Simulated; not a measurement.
The system is SrWO4.

```
W Sr O
1.0
    -2.72011    2.72011    5.96993
     2.72011   -2.72011    5.96993
     2.72011    2.72011   -5.96993
W Sr O
2 2 8
Direct
  0.50000 0.50000 0.00000
  0.25000 0.75000 0.50000
  0.00000 0.00000 0.00000
  0.75000 0.25000 0.50000
  0.30916 0.43143 0.40660
  0.18143 0.27482 0.62227
  0.65256 0.55916 0.37773
  0.02482 0.90256 0.59340
  0.72518 0.34744 0.90660
  0.09744 0.69084 0.12227
  0.56857 0.97518 0.87773
  0.44084 0.81857 0.09340
```

The cell is a database's computed one.

Base run:

```yaml
Program: an electronic-structure code
Functional: LDA
Potentials_or_basis: built-in PAW
Cutoff: 420 eV
Density_cutoff: 1680 eV
k_mesh: 7 × 7 × 7
Occupations: fermi-dirac, width 0.05 eV
Spin: no spin polarisation
```

Its results: band gap on the k mesh 4.34 eV, direct; pressure -6.5 GPa; largest force 0.438 eV/Å.

Question: The run is repeated on the same cell with these changes: functional from LDA to r2SCAN; cutoff from 420 eV to 500 eV; density cutoff from 1680 eV to 2000 eV. What comes out?

Answer: Band gap on the k mesh 4.86 eV, direct; pressure -2.0 GPa; largest force 0.445 eV/Å.

r2SCAN gives the wider gap, since meta-GGAs in the generalised Kohn-Sham scheme recover part of the derivative discontinuity.

Caveats: spin-orbit coupling is left out, which moves the levels of the heavy elements; the PAW data sets come from PBE, with cores solved anew for the run's functional, which leaves a small shift of forces and pressure.

Not every run made on this cell is shown here.

Wall times with 12 atoms in the input: LDA band structure, 42 s on 4 threads of Arm Neoverse V1; r2SCAN band structure, 49 s on 4 threads of Intel Xeon Platinum 8259CL (Skylake/Cascade Lake). Launch command: `dft run input.yaml --threads 4 --pin off --max-ram 11264MiB --backend cpu --events-out ev --progress --plain --runs-dir out`. Each time covers all that its run computed. The hosts were shared, and the program was a development build.
